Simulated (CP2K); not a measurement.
# Si2Ru under changes of volume

One of the cells (15.292 Å³/atom); the others are scaled copies at fixed shape and fractional positions:

```
Ru Si
1.0
     4.01820    0.00000    0.00000
     2.00910    3.47986    0.00000
     2.00910    1.15995    3.28084
Ru Si
1 2
Cartesian
  0.0000 0.0000 0.0000
  6.0273 3.4799 2.4606
  2.0091 1.1600 0.8202
```

The cell comes from a database or a generator and needn't be the stable form of this composition.

| Property | Result |
| --- | --- |
| Program | CP2K 2026.2 |
| Functional | LDA |
| Potentials or basis | GTH_POTENTIALS Ru GTH-PADE-q16, Si GTH-PADE-q4; TZVP-MOLOPT-PBE-GTH basis |
| Density cutoff | 6123 eV |
| k mesh | 8 × 8 × 8 |
| Occupations | fermi-dirac, width 0.1 eV |
| Spin | no spin polarisation |

```tsv
volume (Å³/atom)	energy over the lowest point (meV/atom)	pressure (GPa)
14.374	4.22	4.5
14.680	0.00	0.3
14.986	3.60	-3.5
15.292	13.86	-6.8
15.598	29.96	-9.7
15.903	?	?
16.209	77.19	-14.6
```

Question: What does the run at 15.903 Å³/atom give?

Answer: Energy over the lowest point 51.23 meV/atom; pressure -12.3 GPa.

Worked out: A Birch-Murnaghan fit of order 3 (a polynomial in V^(-2/3)) to the other rows has its minimum at 14.69 Å³/atom with B0 = V·E''(V) = 192 GPa and B' = 5.2. It gives 51.28 meV/atom at 15.903 Å³/atom, against the run's 51.23, and -dE/dV = -12.4 GPa, against -12.3.

Energies are extrapolated to zero smearing.

Caveats: the basis of atomic orbitals isn't converged, which shifts pressures, moduli and gaps.

Timing: 7 timed runs behind this (LDA single point; inputs of 3 atoms) took 40 to 48 s of wall time each (median 43 s), on one thread of AMD EPYC 9R45 (Zen 5). Launch command: `OMP_NUM_THREADS=1 cp2k.psmp -i si2ru_eos.inp -o si2ru_eos.out`. The hosts were shared with other jobs.
